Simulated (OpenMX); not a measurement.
ZnCu2SnSe4 under changes of volume

One of the cells (23.898 Å³/atom); the others are scaled copies at fixed shape and fractional positions:

```
Sn Se Zn Cu
1.0
    -2.88564    2.88564    5.73983
     2.88564   -2.88564    5.73983
     2.88564    2.88564   -5.73983
Sn Se Zn Cu
1 4 1 2
Direct
  0.50000 0.50000 0.00000
  0.36347 0.88971 0.99322
  0.89649 0.37025 0.00678
  0.11029 0.10351 0.47375
  0.62975 0.63653 0.52625
  0.75000 0.25000 0.50000
  0.00000 0.00000 0.00000
  0.25000 0.75000 0.50000
```

The cell comes from a database or a generator and needn't be the stable form of this composition.

```yaml
Program: OpenMX 3.8.5
Functional: LDA
Potentials_or_basis: OpenMX 2013 LDA set, Sn7.0-s3p2d2, Se7.0-s3p2d2, Zn6.0H-s3p2d2, Cu6.0H-s3p2d2, fixed grid of 70 × 70 × 54 points
k_mesh: 7 × 7 × 7
Occupations: fermi-dirac, width 0.05 eV
Spin: no spin polarisation
```

| volume (Å³/atom) | energy over the lowest point (meV/atom) | largest force (eV/Å) |
| --- | --- | --- |
| 22.464 | 0.00 | 0.409 |
| 22.942 | 1.30 | 0.358 |
| 23.420 | 6.59 | 0.312 |
| 23.898 | 15.38 | 0.271 |
| 24.375 | 27.26 | 0.234 |
| 24.853 | ? | ? |
| 25.331 | 59.03 | 0.171 |

Q: What does the run at 24.853 Å³/atom give?

A: Energy over the lowest point 41.93 meV/atom; largest force 0.201 eV/Å.

Worked out: A Birch-Murnaghan fit of order 3 (a polynomial in V^(-2/3)) to the other rows has its minimum at 22.55 Å³/atom with B0 = V·E''(V) = 69 GPa and B' = 4.7 at fixed shape and positions, which overstates the stiffness. It gives 41.93 meV/atom at 24.853 Å³/atom, against the run's 41.93.

Energies are extrapolated to zero smearing.

Caveats: the basis has few d functions beyond the semicore shells, which can make volumes several per cent too large; the basis of atomic orbitals isn't converged, which shifts pressures, moduli and gaps; the run has no spin polarisation.

Run times: 7 timed runs behind this (LDA single point; inputs of 8 atoms) took 4.1 to 4.4 min of wall time each (median 4.3 min), on one thread of AMD EPYC 9R45 (Zen 5). Launch command: `openmx ZnCu2SnSe4.dat -nt 1 > ZnCu2SnSe4.std`. The hosts were shared with other jobs.
